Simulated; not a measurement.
# CrRuN3: what a guessed cell relaxes into, part 2 of 2

The task: take a trial cell of CrRuN3 to zero force and stress.

DFT PBE, scalar-relativistic, plane waves, PAW.

**4. Relaxation on the finer mesh**

The end of the coarse run is made exact in the group found at a tolerance of 0.06 Å and reduced to its primitive cell.

File input.yaml:

```yaml
crystal:
  lattice:
    - [3.8374382807, 0.0, 0.0]
    - [0.0, 3.8374382807, 0.0]
    - [0.0, 0.0, 3.8374382807]
  atoms:
    - { symbol: Cr, position: [0.0, 0.0, 0.0], spin: 4.04 }
    - { symbol: Ru, position: [0.5, 0.5, 0.5], spin: 0.35 }
    - { symbol: "N", position: [0.5, 0.5, 0.0], spin: -0.32 }
    - { symbol: "N", position: [0.5, 0.0, 0.5], spin: -0.32 }
    - { symbol: "N", position: [0.0, 0.5, 0.5], spin: -0.32 }
basis:
  ecutwfc: 420
kpoints:
  mp_grid: { grid: [10, 10, 10] }
hamiltonian:
  xc: pbe
scf:
  occupations: { method: gaussian, width: 0.1 }
output:
  forces: true
  stress: true
  eigenvalues: true
  populations: true
magnetization:
  spin_polarized: true
relax:
  adjacent_minimum: "off"
  f_tol: 0.01
  max_steps: 80
  cell: { stress_tol: 0.05 }
```

Launch:

```sh
> dft run input.yaml --threads 1 --pin off --max-ram 2560MiB --backend cpu --events-out ev --progress --plain --runs-dir out
```

Log (excerpt; [...] marks lines left out):

```text
Warning: RAYON_NUM_THREADS=1 ignored (pool sized by the plan → 1); use --threads N
[...]
Pseudopotentials: kind: paw
Pseudopotential: Cr, paw, valence charge 14, recommended cutoff 420 eV (normal), Cr.paw
Pseudopotential: Ru, paw, valence charge 16, recommended cutoff 420 eV (normal), Ru.paw
Pseudopotential: N, paw, valence charge 5, recommended cutoff 420 eV (normal), N.paw
Functional definition: PBE
[...]
Crystal: 5 atoms, lattice volume = 56.510 Å³
Basis set: ecut = 420 eV, 1141 PW (Γ), exchange–correlation on 54×54×54 points (8 copies of the dense FFT grid, shifted against one another)
Bands: 31, of which v1, the nominal top of the filled ones, is band 23 counted from 1 (22 counted from 0)
Symmetry: 48 space group operations
Space group: Pm-3m (ITA 221), of the structure as read, at distance tolerance 3.8e-5 Å
[...]
  cell:  # Å, volume = 56.6013 Å³
    - [3.8395074793209947, -1.6049416203226965e-35, -1.6049416203226965e-35]
    - [0.0, 3.8395074793209947, 0.0]
    - [-2.407412430484045e-35, 0.0, 3.8395074793209947]
  atoms:
    - { symbol: Cr, position: [-4.345697651357022e-37, 3.3327906799880927e-37, 8.495348792126511e-38] }
    - { symbol: Ru, position: [0.5000000000000001, 0.5000000000000001, 0.5000000000000001] }
    - { symbol: N, position: [0.5000000000000001, 0.5000000000000001, -2.123837198031667e-38] }
    - { symbol: N, position: [0.5000000000000001, -8.331976699970263e-38, 0.5000000000000001] }
    - { symbol: N, position: [8.822092976439012e-38, 0.5000000000000001, 0.5000000000000001] }
--- Löwdin populations: 5 sites ---
  site symbol       q [e]    m [muB]
     0     Cr     13.0308     4.0060
     1     Ru     14.8787     0.3374
     2      N      5.6383    -0.4179
     3      N      5.6383    -0.4179
     4      N      5.6383    -0.4179
  spilling = 0.003902 (of n_electrons = 45.000000)
```

Run time: 40 s. Hardware: 1 thread of AMD EPYC 7R43 (Zen 3), shared host; peak memory 0.52 GiB.

Relaxation path:

```
step  energy from step 1 (eV/cell)  largest force component (eV/Å)  pressure (GPa)  volume (Å³)
   1                        0.0000                          0.0000            0.38        56.51
   2                        0.0002                          0.0000            0.04        56.60
   3                       -0.0002                          0.0000            0.05        56.60
```

Step 1 is the start. Step 3 repeats the geometry before it on a plane-wave basis chosen anew for that cell, so its energy need not be comparable with the rows above.

|  | before | after | change |
| --- | --- | --- | --- |
| a (Å) | 3.837 | 3.840 | +0.1 % |
| b (Å) | 3.837 | 3.840 | +0.1 % |
| c (Å) | 3.837 | 3.840 | +0.1 % |
| volume (Å³/atom) | 11.30 | 11.32 | +0.2 % |
| shortest distance (Å) | 1.919 | 1.920 | +0.1 % |
| space group (0.01 Å) | Pm-3m | Pm-3m | same |

The run keeps the 48 symmetry operations of the start, so it could not have lowered the symmetry.

Site by site:

```
atom  moment in the atom's sphere (μB)  Löwdin electrons
 Cr1                              3.65             13.03
 Ru2                              0.23             14.88
  N3                             -0.33              5.64
  N4                             -0.33              5.64
  N5                             -0.33              5.64
```

The Löwdin counts miss 0.18 of the 45 electrons, which the atomic orbitals do not span, so they are no charges.

**5. Variant: mp_grid.grid [7, 7, 7]**

File input.yaml:

```yaml
crystal:
  lattice:
    - [3.8395074793, 0.0, 0.0]
    - [0.0, 3.8395074793, 0.0]
    - [0.0, 0.0, 3.8395074793]
  atoms:
    - { symbol: Cr, position: [0.0, 0.0, 0.0], spin: 4.04 }
    - { symbol: Ru, position: [0.5, 0.5, 0.5], spin: 0.35 }
    - { symbol: "N", position: [0.5, 0.5, 0.0], spin: -0.32 }
    - { symbol: "N", position: [0.5, 0.0, 0.5], spin: -0.32 }
    - { symbol: "N", position: [0.0, 0.5, 0.5], spin: -0.32 }
basis:
  ecutwfc: 420
kpoints:
  mp_grid: { grid: [7, 7, 7] }
hamiltonian:
  xc: pbe
scf:
  occupations: { method: gaussian, width: 0.1 }
output:
  forces: true
  eigenvalues: true
  stress: true
magnetization:
  spin_polarized: true
```

Launch:

```sh
> dft run input.yaml --threads 1 --pin off --max-ram 2560MiB --backend cpu --events-out ev --progress --plain --runs-dir out
```

Log:

```text
Warning: RAYON_NUM_THREADS=1 ignored (pool sized by the plan → 1); use --threads N
[... 10 set-up lines as earlier in the session ...]
Crystal: 5 atoms, lattice volume = 56.601 Å³
Basis set: ecut = 420 eV, 1141 PW (Γ), exchange–correlation on 54×54×54 points (8 copies of the dense FFT grid, shifted against one another)
Bands: 31, of which v1, the nominal top of the filled ones, is band 23 counted from 1 (22 counted from 0)
[... 2 set-up lines as earlier in the session ...]
Magnetic group: BNS 221.92 (UNI 1594), of the structure as read, at distance tolerance 3.8e-5 Å
k-points: 20 of 343
[... 8 set-up lines as earlier in the session ...]
Starting moments: Σ|m| = 5.35 μB on 5 of 5 sites
[... 2 set-up lines as earlier in the session ...]
SCF iter   1: F=—  HF=-10398.443276 eV  |F-HF|=—  |Δ(HF+E_count)|=         —  Δρ=9.80e-2 (↑9.80e-2 ↓4.12e-2)  dr2=1.13e1  dr2_m=8.72e-1  M=4.069 μB ∫|m|=5.075 μB  β_m=0.30  ethr=3.10e-3  ⟨swp⟩=4.7  Hψ=4197  notcnv=0
Mixer restart at iter 1: flushing history
preconditioner: auto → Kerker (q_TF=auto, 2.626 Å⁻¹)  [metal: Δε(μ)=0.044 eV  Ē_g=9.043 eV  σ=0.100 eV  W_gap=0.24  n_scr=18 (ndim 8)  ℏωp=26.6 eV  f_vac=0.000  D(μ)=3.76/eV (n_scr^D=32)]
spin=Collinear: Kerker preconditioning applied to the charge; magnetization (m = ρ↑ − ρ↓) channel mixes plain (no charge-response kernel on spin).
SCF iter   2: F=—  HF=-10399.218756 eV  |F-HF|=—  |Δ(HF+E_count)|=   7.75e-1  Δρ=3.87e-2 (↑3.87e-2 ↓3.12e-2)  dr2=2.90e0  dr2_m=1.09e-1  M=3.534 μB ∫|m|=5.255 μB  β_m=0.40  ethr=3.10e-3  ⟨swp⟩=2.2  Hψ=2595  notcnv=0  defer=61
SCF iter   3: F=—  HF=-10401.277549 eV  |F-HF|=—  |Δ(HF+E_count)|=    2.06e0  Δρ=1.92e-2 (↑1.92e-2 ↓1.89e-2)  dr2=5.85e-1  dr2_m=3.59e-2  M=3.187 μB ∫|m|=5.231 μB  β_m=0.68  ethr=3.10e-3  ⟨swp⟩=2.1  Hψ=2142  notcnv=0  defer=63
SCF iter   4: F=—  HF=-10402.407505 eV  |F-HF|=—  |Δ(HF+E_count)|=    1.13e0  Δρ=1.37e-2 (↑1.37e-2 ↓9.33e-3)  dr2=3.59e-1  dr2_m=1.85e-2  M=2.970 μB ∫|m|=5.183 μB  β_m=0.84  ethr=1.30e-3  ⟨swp⟩=2.1  Hψ=2187  notcnv=0  defer=64
SCF iter   5: F=—  HF=-10402.387497 eV  |F-HF|=—  |Δ(HF+E_count)|=   2.00e-2  Δρ=1.33e-2 (↑1.33e-2 ↓3.89e-3)  dr2=6.05e-2  dr2_m=3.05e-2  M=3.054 μB ∫|m|=5.401 μB  β_m=0.92  ethr=7.97e-4  ⟨swp⟩=2.2  Hψ=2002  notcnv=0  defer=62
SCF iter   6: F=—  HF=-10402.414286 eV  |F-HF|=—  |Δ(HF+E_count)|=   2.68e-2  Δρ=3.26e-3 (↑3.26e-3 ↓1.22e-3)  dr2=6.11e-3  dr2_m=1.09e-3  M=2.991 μB ∫|m|=5.438 μB  β_m=0.90  ethr=1.34e-4  ⟨swp⟩=2.0  Hψ=2065  notcnv=0  defer=61
SCF iter   7: F=—  HF=-10402.415646 eV  |F-HF|=—  |Δ(HF+E_count)|=   1.36e-3  Δρ=9.65e-4 (↑9.65e-4 ↓9.20e-4)  dr2=4.69e-4  dr2_m=3.83e-4  M=2.953 μB ∫|m|=5.435 μB  β_m=0.95  ethr=1.36e-5  ⟨swp⟩=2.0  Hψ=2131  notcnv=0  defer=62
SCF iter   8: F=—  HF=-10402.415552 eV  |F-HF|=—  |Δ(HF+E_count)|=   9.48e-5  Δρ=2.31e-4 (↑2.28e-4 ↓2.31e-4)  dr2=5.89e-5  dr2_m=1.15e-5  M=2.948 μB ∫|m|=5.436 μB  β_m=0.88  ethr=1.04e-6  ⟨swp⟩=2.2  Hψ=1981  notcnv=0  defer=61
SCF iter   9: F=—  HF=-10402.414974 eV  |F-HF|=—  |Δ(HF+E_count)|=   5.78e-4  Δρ=1.14e-4 (↑1.14e-4 ↓9.52e-5)  dr2=9.18e-6  dr2_m=3.34e-6  M=2.945 μB ∫|m|=5.440 μB  β_m=0.94  ethr=1.31e-7  ⟨swp⟩=2.0  Hψ=2094  notcnv=0  defer=61
SCF iter  10: F=—  HF=-10402.414977 eV  |F-HF|=—  |Δ(HF+E_count)|=   3.05e-6  Δρ=7.52e-5 (↑7.52e-5 ↓2.41e-5)  dr2=3.59e-6  dr2_m=9.44e-7  M=2.943 μB ∫|m|=5.441 μB  β_m=0.86  ethr=2.04e-8  ⟨swp⟩=2.5  Hψ=2007  notcnv=0  defer=61
SCF iter  11: F=—  HF=-10402.414977 eV  |F-HF|=—  |Δ(HF+E_count)|=   1.85e-7  Δρ=1.64e-5 (↑1.64e-5 ↓8.88e-6)  dr2=1.99e-7  dr2_m=4.42e-8  M=2.942 μB ∫|m|=5.441 μB  β_m=0.91  ethr=7.99e-9  ⟨swp⟩=2.0  Hψ=1738  notcnv=0  defer=61
SCF iter  12: F=—  HF=-10402.414977 eV  |F-HF|=—  |Δ(HF+E_count)|=   1.28e-8  Δρ=2.27e-6 (↑2.27e-6 ↓2.02e-6)  dr2=5.50e-9  dr2_m=1.17e-9  M=2.942 μB ∫|m|=5.441 μB  β_m=0.96  ethr=4.42e-10  ⟨swp⟩=2.3  Hψ=1881  notcnv=0  defer=61
SCF iter  13: F=-10402.414977 eV  HF=-10402.414977 eV  |F-HF|=4.31e-9  |Δ(HF+E_count)|=   2.13e-9  Δρ=1.86e-6 (↑1.86e-6 ↓1.06e-6)  dr2=4.76e-9  dr2_m=2.14e-10  M=2.942 μB ∫|m|=5.441 μB  ethr=1.22e-11  ⟨swp⟩=6.5  Hψ=3987  notcnv=0
SCF 1 converged in 13 iterations: F = -10402.414977 eV  dr2 = 4.76e-9
SCF converged after 13 iterations
Magnetization: 2.9422 μB (23.9711 up, 21.0289 down)
Absolute magnetization: 5.4415 μB (∫|ρ↑−ρ↓|, with the PAW one-centre terms)
Spin contamination: 0.9744 ħ² per cell (⟨S²⟩ above its minimum at these occupations)
Per-site moments (μB) at R_I (Å): [(3.635380370960417, 1.119913482199668), (0.17870757481357863, 0.791898417605625), (-0.34743164531860954, 0.791898417605625), (-0.34743164531860915, 0.791898417605625), (-0.3474316453186095, 0.791898417605625)]
Free energy (F): -10402.414977 eV
Harris-Foulkes:  -10402.414977 eV  (|F-HF|=4.31e-9)
Internal energy: -10402.390811 eV  (E = F + TS)
E sigma→0 (E₀):  -10402.402894 eV
Entropy (-TS):   -0.024166 eV (-4.833 meV/atom)
Fermi energy:    12.697116 eV
--- Per-component energies (eV) ---
  E_band       = -413.416795
  E_kinetic    = 1232.602200
  E_local      = -3887.423479  (includes V_loc(G=0)·N_el)
  E_nonlocal   = 563.953339
  E_hartree    = 1417.086656
  E_xc         = -503.411436
  E_vxc        = -636.948253  (∫ρ·V_xc dr)
  E_paw        = -5038.624817  (= ΣΔE_a)
  E_vpaw       = -519.777450  (= ΣTr[D̂ρ^β])
  E_aug_tail   = 0.000386  (compensation charges beyond the density's cutoff)
  E_ewald      = -4186.573660
  E_smearing   = -0.024166  (= −TS)
  E_closure    = -0.000000  (closes the sum)
  Σ components = -10402.414977   (vs F -10402.414977, Δ=0.00e0)
--- Forces (eV/Å), atoms counted from 1 ---
  atom   1  Cr     0.00000000     0.00000000     0.00000000
  atom   2  Ru     0.00000000    -0.00000000    -0.00000000
  atom   3  N      0.00000000    -0.00000000    -0.00000000
  atom   4  N      0.00000000    -0.00000000    -0.00000000
  atom   5  N      0.00000000     0.00000000     0.00000000
  max |Σ_I F_I| component: 1.17e-28 eV/Å
--- Stress (GPa, compression-positive) ---
        0.252928       0.000000       0.000000
        0.000000       0.252928       0.000000
        0.000000       0.000000       0.252928
  P = ⅓ Tr σ = 0.2529 GPa (2.529 kbar)
--- Band table (eV; the first three rows and the last of 40) ---
  k-point 0 ↑: bands = ["-62.1795", "-60.2621", "-32.1805", "-32.1805", "-32.1805", "-31.6258", "-31.6258", "-31.6258", "-3.3407", "-1.6261", "-1.6261", "8.4884", "8.4884", "8.4884", "9.3002", "9.3002", "9.3002", "11.1416", "11.1416", "11.6258", "11.6258", "11.6258", "11.6992", "11.6992", "11.6992", "12.2262", "12.2262", "12.2262", "13.9565", "13.9565", "14.5902"]
  k-point 1 ↑: bands = ["-62.1794", "-60.2620", "-32.1829", "-32.1801", "-32.1801", "-31.6269", "-31.6259", "-31.6259", "-3.2074", "-1.6095", "-1.5389", "7.8061", "8.2396", "8.2396", "9.1267", "9.1267", "9.3324", "10.5342", "10.8817", "11.3547", "11.5453", "11.5453", "11.6613", "12.1743", "12.1743", "12.1995", "12.5245", "12.5245", "13.9452", "15.1121", "15.4375"]
  k-point 2 ↑: bands = ["-62.1794", "-60.2620", "-32.1884", "-32.1791", "-32.1791", "-31.6292", "-31.6261", "-31.6261", "-2.9055", "-1.5717", "-1.2850", "6.3984", "7.7695", "7.7695", "8.8841", "8.8841", "9.4087", "9.6826", "9.8781", "11.4714", "11.4714", "11.5038", "11.5719", "12.7868", "12.8269", "12.8269", "13.3061", "13.3061", "13.9087", "16.4351", "17.0382"]
  k-point 19 ↓: bands = ["-61.9904", "-56.4318", "-31.9937", "-31.9937", "-31.9937", "-27.8487", "-27.8487", "-27.8487", "-1.3644", "-1.2481", "-1.2481", "5.0514", "5.0514", "5.4420", "5.4973", "5.4973", "6.1904", "12.2201", "12.2201", "12.3648", "13.5875", "13.6404", "13.6404", "15.0635", "15.1240", "15.1240", "15.3370", "15.3370", "16.7211", "20.7719", "20.7719"]
```

Run time: 6 s. Hardware: 1 thread of AMD EPYC 7R43 (Zen 3), shared host; peak memory 0.42 GiB.

```
    run     ending  energy change  pressure (GPa)  gap (eV)  abs. moment (μB)  force (eV/Å)  cycles  time
 step 4  converged              0             0.0      0.00              5.46          0.00       -  40 s
variant  converged  +6.9 meV/atom             0.3      0.00              5.44          0.00      13   6 s
```

Changing the k-point mesh moves the energy by +6.9 meV/atom. The energy is not variational in the mesh, so the sign tells nothing. The variant is not converged in its settings.

**6. What came out**

What follows sums up all 2 parts. Changes of volume or cell count from the first structure of part 1.

| quantity | value |
| --- | --- |
| symmetry at the end (tolerance 0.05 Å) | space group Pm-3m (No. 221) |
| conventional cell | a = 3.840 Å, b = 3.840 Å, c = 3.840 Å, α = 90.00°, β = 90.00°, γ = 90.00° |
| volume | 11.32 Å³/atom |
| energy over the elements (uncorrected; H, N, O, F and Cl as molecules) | +1.21 eV/atom |
| gap on the mesh | none (metal) |
| total moment | 3.12 μB/cell |

What this shows: The space group Pm-3m (No. 221) is kept, and the volume per atom grows by 17.1 % from the first guess. With a positive formation energy it can't be a ground state. No finished test with a distortion of lower symmetry is shown, so the end may be a saddle point. Other magnetic orders were not searched.
